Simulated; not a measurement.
# Sc6Te2Ru: structure and electronic properties, part 3 of 4

The task, for Sc6Te2Ru: relax cell and atoms, compute bands, density of states and charges and compare with the cell as listed.

DFT r2SCAN, scalar-relativistic, plane waves, PAW. The steps go on from the part before.

### 4 Bands, states and charges

input.yaml

```yaml
crystal:
  lattice:
    - [7.7336400655, 0.0, 0.0]
    - [-3.8668200328, 6.6975287605, 0.0]
    - [0.0, 0.0, 3.8387132698]
  atoms:
    - { symbol: Sc, position: [0.2378120445, 0.0, 0.5] }
    - { symbol: Sc, position: [0.0, 0.2378120445, 0.5] }
    - { symbol: Sc, position: [0.7621879555, 0.7621879555, 0.5] }
    - { symbol: Sc, position: [0.6129579673, 0.0, 0.0] }
    - { symbol: Sc, position: [0.0, 0.6129579673, 0.0] }
    - { symbol: Sc, position: [0.3870420327, 0.3870420327, 0.0] }
    - { symbol: Te, position: [0.3333333333, 0.6666666667, 0.5] }
    - { symbol: Te, position: [0.6666666667, 0.3333333333, 0.5] }
    - { symbol: Ru, position: [0.0, 0.0, 0.0] }
basis:
  ecutwfc: 500
kpoints:
  mp_grid: { grid: [6, 6, 10] }
  band_path:
    path:
      - [[0.0, 0.0, 0.0], [0.5, 0.0, 0.0], [0.33333333, 0.33333333, 0.0], [0.0, 0.0, 0.0], [0.0, 0.0, 0.5], [0.5, 0.0, 0.5], [0.33333333, 0.33333333, 0.5], [0.0, 0.0, 0.5]]
      - [[0.5, 0.0, 0.5], [0.5, 0.0, 0.0]]
      - [[0.33333333, 0.33333333, 0.5], [0.33333333, 0.33333333, 0.0]]
    npoints: 14
hamiltonian:
  xc: r2scan
scf:
  occupations: { method: gaussian, width: 0.1 }
  n_extra_bands: 22
output:
  forces: true
  stress: true
  eigenvalues: true
  populations: true
  dos: { projected: true, de: 0.02, nscf_kmesh: { grid: [9, 9, 15] } }
  bader: true
  write_density: true
  write_potential: true
  elf: true
  volumetric_format: npy
```

On the command line:

```console
dft run input.yaml --threads 2 --pin off --max-ram 5120MiB --backend cpu --events-out ev --progress --plain --runs-dir out
```

The log of the run:

```text
Warning: RAYON_NUM_THREADS=2 ignored (pool sized by the plan → 2); use --threads N
scf.n_extra_bands = 22 over 57 filled bands (N_el = 114.0): the run solves 79 bands
Engine: dft, x86_64-unknown-linux-gnu
Pseudopotentials: kind: paw
Pseudopotential: Sc, paw, valence charge 11, recommended cutoff 500 eV (meta_gga), Sc.paw
Pseudopotential: Te, paw, valence charge 16, recommended cutoff 500 eV (meta_gga), Te.paw
Pseudopotential: Ru, paw, valence charge 16, recommended cutoff 500 eV (meta_gga), Ru.paw
Functional definition: r2SCAN
  parameter k0 = 0.174
  parameter k1 = 0.065
  parameter a1 = 4.9479
  exchange = r2scan_x(k0 = k0, k1 = k1, a1 = a1)
  correlation = r2scan_c
Crystal: 9 atoms, lattice volume = 198.831 Å³
Basis set: ecut = 500 eV, 5023 PW (Γ), exchange–correlation on 240×240×120 points (64 copies of the dense FFT grid, shifted against one another)
Bands: 79, of which v1, the nominal top of the filled ones, is band 57 counted from 1 (56 counted from 0)
Symmetry: 12 space group operations
Space group: P-62m (ITA 189), of the structure as read, at distance tolerance 5.8e-5 Å
k-points: 42 of 360 (time reversal used)
Non-local potential: Sc, projectors of the file, l = 0: 3, l = 1: 2, l = 2: 3, l = 3: 1
Non-local potential: Te, projectors of the file, l = 0: 2, l = 1: 2, l = 2: 2, l = 3: 2
Non-local potential: Ru, projectors of the file, l = 0: 3, l = 1: 2, l = 2: 2, l = 3: 1
PAW form: soft (Blöchl's): semilocal exchange-correlation on the pseudo side does not see the compensation charge
PAW frozen core: Sc, regenerated for the run's functional (the file was generated under x = pbe(κ = 0.804, μ = 0.2195149727645171), c = pbe(β = 0.06672455060314922))
PAW frozen core: Te, regenerated for the run's functional (the file was generated under x = pbe(κ = 0.804, μ = 0.2195149727645171), c = pbe(β = 0.06672455060314922))
PAW frozen core: Ru, regenerated for the run's functional (the file was generated under x = pbe(κ = 0.804, μ = 0.2195149727645171), c = pbe(β = 0.06672455060314922))
PAW one-centre angular grid: Sc, 590 points (default); XC on 160 Gauss nodes
PAW one-centre angular grid: Te, 590 points (default); XC on 160 Gauss nodes
PAW one-centre angular grid: Ru, 590 points (default); XC on 160 Gauss nodes
Initial density: superposition of atomic densities (neutral atoms: chi_scale 0, normalization atom), corrected by the library's trained network
Initial wavefunctions: pseudopotential atomic-orbital guess
Functional: x = r2scan, c = r2scan; τ floored in thin density (d = 2e-4 eV/Å³)
SCF iter   1: F=—  HF=-32731.042436 eV  |F-HF|=—  |Δ(HF+E_count)|=         —  Δρ=1.46e-2  dr2=8.91e-1  dr2_τ=5.34e-2  ethr=1.77e-3  ⟨swp⟩=6.2  Hψ=12611  notcnv=0
preconditioner: auto → Kerker (q_TF=auto, 2.487 Å⁻¹)  [metal: Δε(μ)=0.007 eV  Ē_g=6.106 eV  σ=0.100 eV  W_gap=0.04  n_scr=56 (ndim 8)  ℏωp=16.2 eV  f_vac=0.000  D(μ)=8.38/eV (n_scr^D=68)]
SCF iter   2: F=—  HF=-32731.179951 eV  |F-HF|=—  |Δ(HF+E_count)|=   1.38e-1  Δρ=9.35e-3  dr2=2.38e-1  dr2_τ=5.40e-2  ethr=7.82e-4  ⟨swp⟩=2.1  Hψ=4640  notcnv=0  defer=600
SCF iter   3: F=—  HF=-32731.168585 eV  |F-HF|=—  |Δ(HF+E_count)|=   1.14e-2  Δρ=3.66e-3  dr2=4.48e-2  dr2_τ=2.08e-3  ethr=2.08e-4  ⟨swp⟩=2.0  Hψ=3319  notcnv=0  defer=600
SCF iter   4: F=—  HF=-32731.166471 eV  |F-HF|=—  |Δ(HF+E_count)|=   2.11e-3  Δρ=1.39e-3  dr2=4.66e-3  dr2_τ=3.58e-4  ethr=3.93e-5  ⟨swp⟩=2.0  Hψ=3222  notcnv=0  defer=600
SCF iter   5: F=—  HF=-32731.167577 eV  |F-HF|=—  |Δ(HF+E_count)|=   1.11e-3  Δρ=5.21e-4  dr2=8.30e-4  dr2_τ=5.30e-5  ethr=4.09e-6  ⟨swp⟩=2.0  Hψ=5126  notcnv=0  defer=600
SCF iter   6: F=—  HF=-32731.167743 eV  |F-HF|=—  |Δ(HF+E_count)|=   1.66e-4  Δρ=1.83e-4  dr2=1.20e-4  dr2_τ=3.40e-6  ethr=7.29e-7  ⟨swp⟩=2.0  Hψ=3416  notcnv=0  defer=600
SCF iter   7: F=—  HF=-32731.167782 eV  |F-HF|=—  |Δ(HF+E_count)|=   3.91e-5  Δρ=8.44e-5  dr2=2.89e-5  dr2_τ=1.33e-6  ethr=1.05e-7  ⟨swp⟩=2.0  Hψ=3547  notcnv=0  defer=600
SCF iter   8: F=—  HF=-32731.167544 eV  |F-HF|=—  |Δ(HF+E_count)|=   2.38e-4  Δρ=1.67e-5  dr2=8.43e-7  dr2_τ=4.86e-8  ethr=2.53e-8  ⟨swp⟩=2.0  Hψ=3657  notcnv=0  defer=600
SCF iter   9: F=-32731.167544 eV  HF=-32731.167544 eV  |F-HF|=2.73e-8  |Δ(HF+E_count)|=   3.33e-7  Δρ=4.88e-6  dr2=8.87e-8  dr2_τ=2.03e-9  ethr=8.77e-11  ⟨swp⟩=13.8  Hψ=25279  notcnv=0
SCF 1 converged in 9 iterations: F = -32731.167544 eV  dr2 = 8.87e-8
NSCF: frozen V_eff on 129 k-points
NSCF: frozen V_eff on 96 k-points
SCF converged after 9 iterations
Free energy (F): -32731.167544 eV
Harris-Foulkes:  -32731.167544 eV  (|F-HF|=2.73e-8)
Internal energy: -32731.125457 eV  (E = F + TS)
E sigma→0 (E₀):  -32731.146501 eV
Entropy (-TS):   -0.042087 eV (-4.676 meV/atom)
Fermi energy:    12.456628 eV
--- Per-component energies (eV) ---
  E_band       = -1596.008385
  E_kinetic    = 2451.597185
  E_local      = -8902.109775  (includes V_loc(G=0)·N_el)
  E_nonlocal   = 216.296950
  E_hartree    = 3822.627859
  E_xc         = -1021.831143
  E_vxc        = -1348.962871  (∫ρ·V_xc dr)
  E_paw        = -18639.925938  (= ΣΔE_a)
  E_vpaw       = -1747.073363  (= ΣTr[D̂ρ^β])
  E_aug_tail   = 0.000060  (compensation charges beyond the density's cutoff)
  E_vtau       = 88.991681  (kinetic-family band-sum trace: ∫τ·v_τ [+ j·A + Jᵃ·Aᵃ] dr)
  E_ewald      = -10656.608461
  E_core_change = -1.172196  (= ΣΔE_core)
  E_smearing   = -0.042087  (= −TS)
  E_closure    = 0.000000  (closes the sum)
  Σ components = -32731.167544   (vs F -32731.167544, Δ=0.00e0)
--- Forces (eV/Å), atoms counted from 1 ---
  atom   1  Sc    -0.00158412    -0.00000000     0.00000000
  atom   2  Sc     0.00079206    -0.00137189     0.00000000
  atom   3  Sc     0.00079206     0.00137189     0.00000000
  atom   4  Sc    -0.00303563    -0.00000000     0.00000000
  atom   5  Sc     0.00151782    -0.00262894     0.00000000
  atom   6  Sc     0.00151782     0.00262894     0.00000000
  atom   7  Te    -0.00000000    -0.00000000     0.00000000
  atom   8  Te     0.00000000     0.00000000     0.00000000
  atom   9  Ru    -0.00000000    -0.00000000     0.00000000
  max |Σ_I F_I| component: 5.57e-17 eV/Å
--- Stress (GPa, compression-positive) ---
       -0.002921       0.000000       0.000000
        0.000000      -0.002921       0.000000
        0.000000       0.000000      -0.009671
  P = ⅓ Tr σ = -0.0052 GPa (-0.052 kbar)
--- Band table (eV; the first three rows and the last of 42) ---
  k-point 0: bands = ["-61.8235", "-39.6329", "-39.6304", "-39.6304", "-39.1192", "-39.1021", "-39.1021", "-31.1708", "-31.0546", "-31.0546", "-26.2600", "-26.2600", "-26.2591", "-26.2591", "-26.2411", "-26.2411", "-26.2406", "-26.2406", "-26.2347", "-26.2344", "-17.3825", "-17.3453", "-17.3453", "-17.2960", "-17.2826", "-17.2826", "-17.2285", "-17.2285", "-17.2230", "-16.9178", "-16.8426", "-16.8426", "-16.7556", "-16.7272", "-16.7272", "-16.7031", "-16.7031", "-16.6954", "-1.0022", "-0.4773", "6.5732", "6.5732", "7.7005", "7.7005", "7.9724", "9.0592", "9.6855", "9.9690", "9.9690", "10.1221", "10.1221", "10.1635", "10.7066", "10.7066", "11.3410", "12.7070", "12.7070", "13.3957", "13.3957", "13.5124", "13.6695", "13.7793", "13.7793", "13.8368", "13.8368", "14.0758", "14.1578", "14.1578", "14.6111", "14.8327", "14.8327", "15.1360", "15.2738", "15.3100", "15.3316", "15.3316", "15.5511", "15.5511", "15.6731"]
  k-point 1: bands = ["-61.8234", "-39.6325", "-39.6301", "-39.6301", "-39.1196", "-39.1017", "-39.1017", "-31.1714", "-31.0550", "-31.0550", "-26.2600", "-26.2600", "-26.2591", "-26.2591", "-26.2412", "-26.2412", "-26.2409", "-26.2409", "-26.2339", "-26.2336", "-17.3802", "-17.3451", "-17.3451", "-17.3005", "-17.2901", "-17.2901", "-17.2265", "-17.2265", "-17.2213", "-16.9165", "-16.8416", "-16.8416", "-16.7567", "-16.7282", "-16.7282", "-16.7042", "-16.7042", "-16.7016", "-0.9374", "-0.4374", "6.6502", "6.6502", "7.7338", "7.7338", "8.0763", "9.0027", "9.3571", "9.7020", "9.9645", "9.9645", "10.0432", "10.0432", "10.9008", "10.9008", "11.5476", "12.5741", "12.5741", "13.3484", "13.3484", "13.4388", "13.5066", "13.5066", "13.7048", "13.9740", "14.0951", "14.0951", "14.2064", "14.2064", "14.6370", "14.8313", "14.8313", "15.1475", "15.3014", "15.3014", "15.3962", "15.4243", "15.5309", "15.5309", "15.6973"]
  k-point 2: bands = ["-61.8232", "-39.6315", "-39.6295", "-39.6295", "-39.1206", "-39.1006", "-39.1006", "-31.1730", "-31.0562", "-31.0562", "-26.2600", "-26.2600", "-26.2591", "-26.2591", "-26.2417", "-26.2417", "-26.2415", "-26.2415", "-26.2319", "-26.2316", "-17.3742", "-17.3447", "-17.3447", "-17.3115", "-17.3088", "-17.3088", "-17.2218", "-17.2218", "-17.2174", "-16.9129", "-16.8391", "-16.8391", "-16.7598", "-16.7312", "-16.7312", "-16.7177", "-16.7071", "-16.7071", "-0.7574", "-0.3278", "6.8613", "6.8613", "7.8275", "7.8275", "8.0274", "8.6118", "8.6223", "9.6241", "9.8798", "9.8798", "10.0085", "10.0085", "11.3258", "11.3258", "11.7279", "12.3156", "12.3156", "13.0757", "13.0757", "13.2529", "13.3047", "13.3047", "13.6153", "13.7657", "14.0498", "14.0498", "14.5360", "14.5360", "14.8861", "14.8861", "14.8986", "15.1929", "15.2434", "15.3145", "15.3546", "15.3546", "15.4224", "15.4224", "15.7095"]
  k-point 41: bands = ["-61.8228", "-39.6283", "-39.6283", "-39.6276", "-39.1232", "-39.0978", "-39.0978", "-31.1770", "-31.0590", "-31.0590", "-26.2599", "-26.2595", "-26.2595", "-26.2590", "-26.2433", "-26.2429", "-26.2429", "-26.2426", "-26.2264", "-26.2264", "-17.3567", "-17.3567", "-17.3532", "-17.3532", "-17.3351", "-17.3342", "-17.2314", "-17.2023", "-17.2023", "-16.8980", "-16.8435", "-16.8435", "-16.7655", "-16.7394", "-16.7341", "-16.7341", "-16.7234", "-16.7234", "-0.0916", "-0.0916", "6.5554", "6.5554", "7.2214", "7.8121", "7.8121", "8.3658", "9.7428", "9.7728", "9.7728", "10.1791", "10.1791", "10.7653", "10.8993", "11.5597", "11.5597", "11.9899", "12.3324", "12.4954", "12.5258", "12.5258", "12.9346", "12.9346", "13.8671", "13.8671", "14.4522", "14.4522", "14.6247", "14.9449", "14.9449", "15.0042", "15.0042", "15.0098", "15.2398", "15.3189", "15.3428", "15.3428", "15.3938", "15.9543", "15.9543"]
--- Löwdin populations: 9 sites ---
  site symbol       q [e]
     0     Sc     10.6655
     1     Sc     10.6655
     2     Sc     10.6655
     3     Sc     10.6488
     4     Sc     10.6488
     5     Sc     10.6488
     6     Te     16.2838
     7     Te     16.2838
     8     Ru     16.4624
  spilling = 0.009011 (of n_electrons = 114.000000)
--- Bader charges: 9 sites ---
  site symbol  charge [e]  shift [e]
     0     Sc      1.2560     0.0000
     1     Sc      1.2560     0.0000
     2     Sc      1.2559     0.0000
     3     Sc      1.2504     0.0002
     4     Sc      1.2504     0.0002
     5     Sc      1.2504     0.0002
     6     Te     -1.8946     0.0004
     7     Te     -1.8946     0.0004
     8     Ru     -3.7299     0.0001
  estimated error of the sums over rays = 6.7e-4 e
```

Run time: 9.2 min. Hardware: 2 threads of Intel Xeon at 2.50GHz (Skylake/Cascade Lake), shared host; peak memory 2 GiB.

Per atom:

```tsv
atom	Löwdin electrons	Bader charge (e)	Bader volume (Å³)
Sc1	10.67	+1.26	13.4
Sc2	10.67	+1.26	13.4
Sc3	10.67	+1.26	13.4
Sc4	10.65	+1.25	14.6
Sc5	10.65	+1.25	14.6
Sc6	10.65	+1.25	14.6
Te7	16.28	-1.89	37.7
Te8	16.28	-1.89	37.7
Ru9	16.46	-3.73	39.5
```

The Löwdin counts miss 1.03 of the 114 electrons, which the atomic orbitals do not span, so they are no charges.

bands.tsv at the labelled points (eV, zero at the Fermi level; the bands nearest the Fermi level):

```
point  band 54  band 55  band 56  band 57  band 58  band 59  band 60  band 61
    Γ    -1.75    -1.12     0.25     0.25     0.94     0.94     1.06     1.21
    M    -1.47    -0.68    -0.53    -0.46     0.76     0.95     1.13     1.17
    K    -1.37    -1.04    -0.40    -0.40     0.91     0.98     1.01     1.01
    Γ    -1.75    -1.12     0.25     0.25     0.94     0.94     1.06     1.21
    A    -0.62    -0.62    -0.23    -0.23    -0.19     0.48     0.48     0.61
    L    -1.14    -0.68    -0.36    -0.32    -0.07     0.15     0.27     0.44
    H    -0.90    -0.90    -0.47    -0.12     0.04     0.07     0.07     0.48
    A    -0.62    -0.62    -0.23    -0.23    -0.19     0.48     0.48     0.61
    L    -1.14    -0.68    -0.36    -0.32    -0.07     0.15     0.27     0.44
    M    -1.47    -0.68    -0.53    -0.46     0.76     0.95     1.13     1.17
    H    -0.90    -0.90    -0.47    -0.12     0.04     0.07     0.07     0.48
    K    -1.37    -1.04    -0.40    -0.40     0.91     0.98     1.01     1.01
```

States per cell in windows of 1 eV, from dos.tsv and pdos.tsv (zero at the Fermi level):

| from | to | total | Sc 4s | Sc 3d | Te 5p | Ru 4d |
| --- | --- | --- | --- | --- | --- | --- |
| -6 | -5 | 4.88 | 0.88 | 0.56 | 3.19 | 0.02 |
| -5 | -4 | 4.77 | 0.33 | 0.83 | 3.41 | 0.04 |
| -4 | -3 | 2.53 | 0.26 | 0.59 | 0.82 | 0.42 |
| -3 | -2 | 10.68 | 0.44 | 2.56 | 0.85 | 6.27 |
| -2 | -1 | 3.22 | 0.80 | 1.62 | 0.18 | 0.34 |
| -1 | 0 | 7.19 | 0.71 | 5.16 | 0.17 | 0.43 |
| 0 | 1 | 8.50 | 0.27 | 6.97 | 0.08 | 0.56 |
| 1 | 2 | 10.98 | 0.31 | 9.40 | 0.20 | 0.41 |

The solved bands begin to run out at 3.2 eV, so nothing above is shown.

Below -6 eV lie 81 or so more states.

Density in a lattice plane of the grid's cell (edges 7.73 and 7.73 Å, at 0.500 of the third edge), which holds Sc and Te.

Ten even steps from '0' (0.08 e/Å³) to '9' (16.02 e/Å³):
```
000023310000000000000000
000011000000000000000000
000000000000000000111000
000000000000000001342000
000000002210000013441000
000000048720000013310000
000000279510000000000000
000000243100000000000000
000000000000000000000000
000000000000000000000000
000000000000000000000000
000000000000000134200000
000000000000001597200000
232000000000002784000001
441000000000001220000013
420000000000000000000024
100000000000000000000011
000000110000000000000000
000002331000000000000000
000024430000000000000000
```
Columns run along the first of these edges and rows up along the second, over one cell in 24 and 20 even steps from the bottom left corner. Atoms in the plane (fractional): Sc at (0.24, 0.00), Sc at (0.00, 0.24), Sc at (0.76, 0.76), Te at (0.33, 0.67), Te at (0.67, 0.33).

ELF in the same plane.

Ten even steps from ' ' (0.01) to '@' (0.75):
```
++::..##@@**%%@@::  ::----====**####==::....::==
--....**@@@@**....==**##**++++++==::..::--....::
--::....::....--##%%%%%%%%##++--..==%%@@@@**....
**++--....--**%%##******%%%%==..==@@**==%%##..::
%%%%**==++####++--::--++####::::@@**  ++@@==..++
%%##++++####++..    ::**%%**..==@@%%%%@@++..==%%
##++++##%%**::  ..  ==##%%--  --##%%**::..--**##
====++%%##++::  ..==##%%**::    ......::==++++++
----++%%%%**++++**##%%**--....::--++**####**++==
::--++##%%%%####%%##++--::--++##%%%%####%%##++--
....::--++######**++----==**%%##**++++**##%%++--
  ....  ..--==++++++====**%%**==..  ::++##%%==..
**%%##==..::++####**++**%%##==  ..  ::**%%**..::
%%%%@@**..--##%%%%**++####**::    ..++##**..--%%
  ++@@==..++%%##**==++%%##**--::--++####::::@@**
==@@**..--**==::....--##%%##****##%%##--..**@@++
@@==..::--....::::....++%%%%%%%%%%**==::..**@@@@
....--::..--%%@@%%--  --**##****++++++--....--::
==++--..**@@**%%@@==  ..----====**####++::....::
**++..++@@--  ##@@::  ..::::==++##@@%%**==--==++
```
Columns run along the first of these edges and rows up along the second, over one cell in 24 and 20 even steps from the bottom left corner. Atoms in the plane (fractional): Sc at (0.24, 0.00), Sc at (0.00, 0.24), Sc at (0.76, 0.76), Te at (0.33, 0.67), Te at (0.67, 0.33).

Both are smooth fields of the valence electrons: close to the nuclei they are not physical.

Maxima of ELF outside the ion cores: 0.69 beside Te, off the lines to its neighbours, 1.3 Å from Te; 0.69 between the atoms, 2.0 Å from Sc; 0.64 on the Te–Sc line, 1.4 Å from Te.

(Continued in part 4 of 4.)
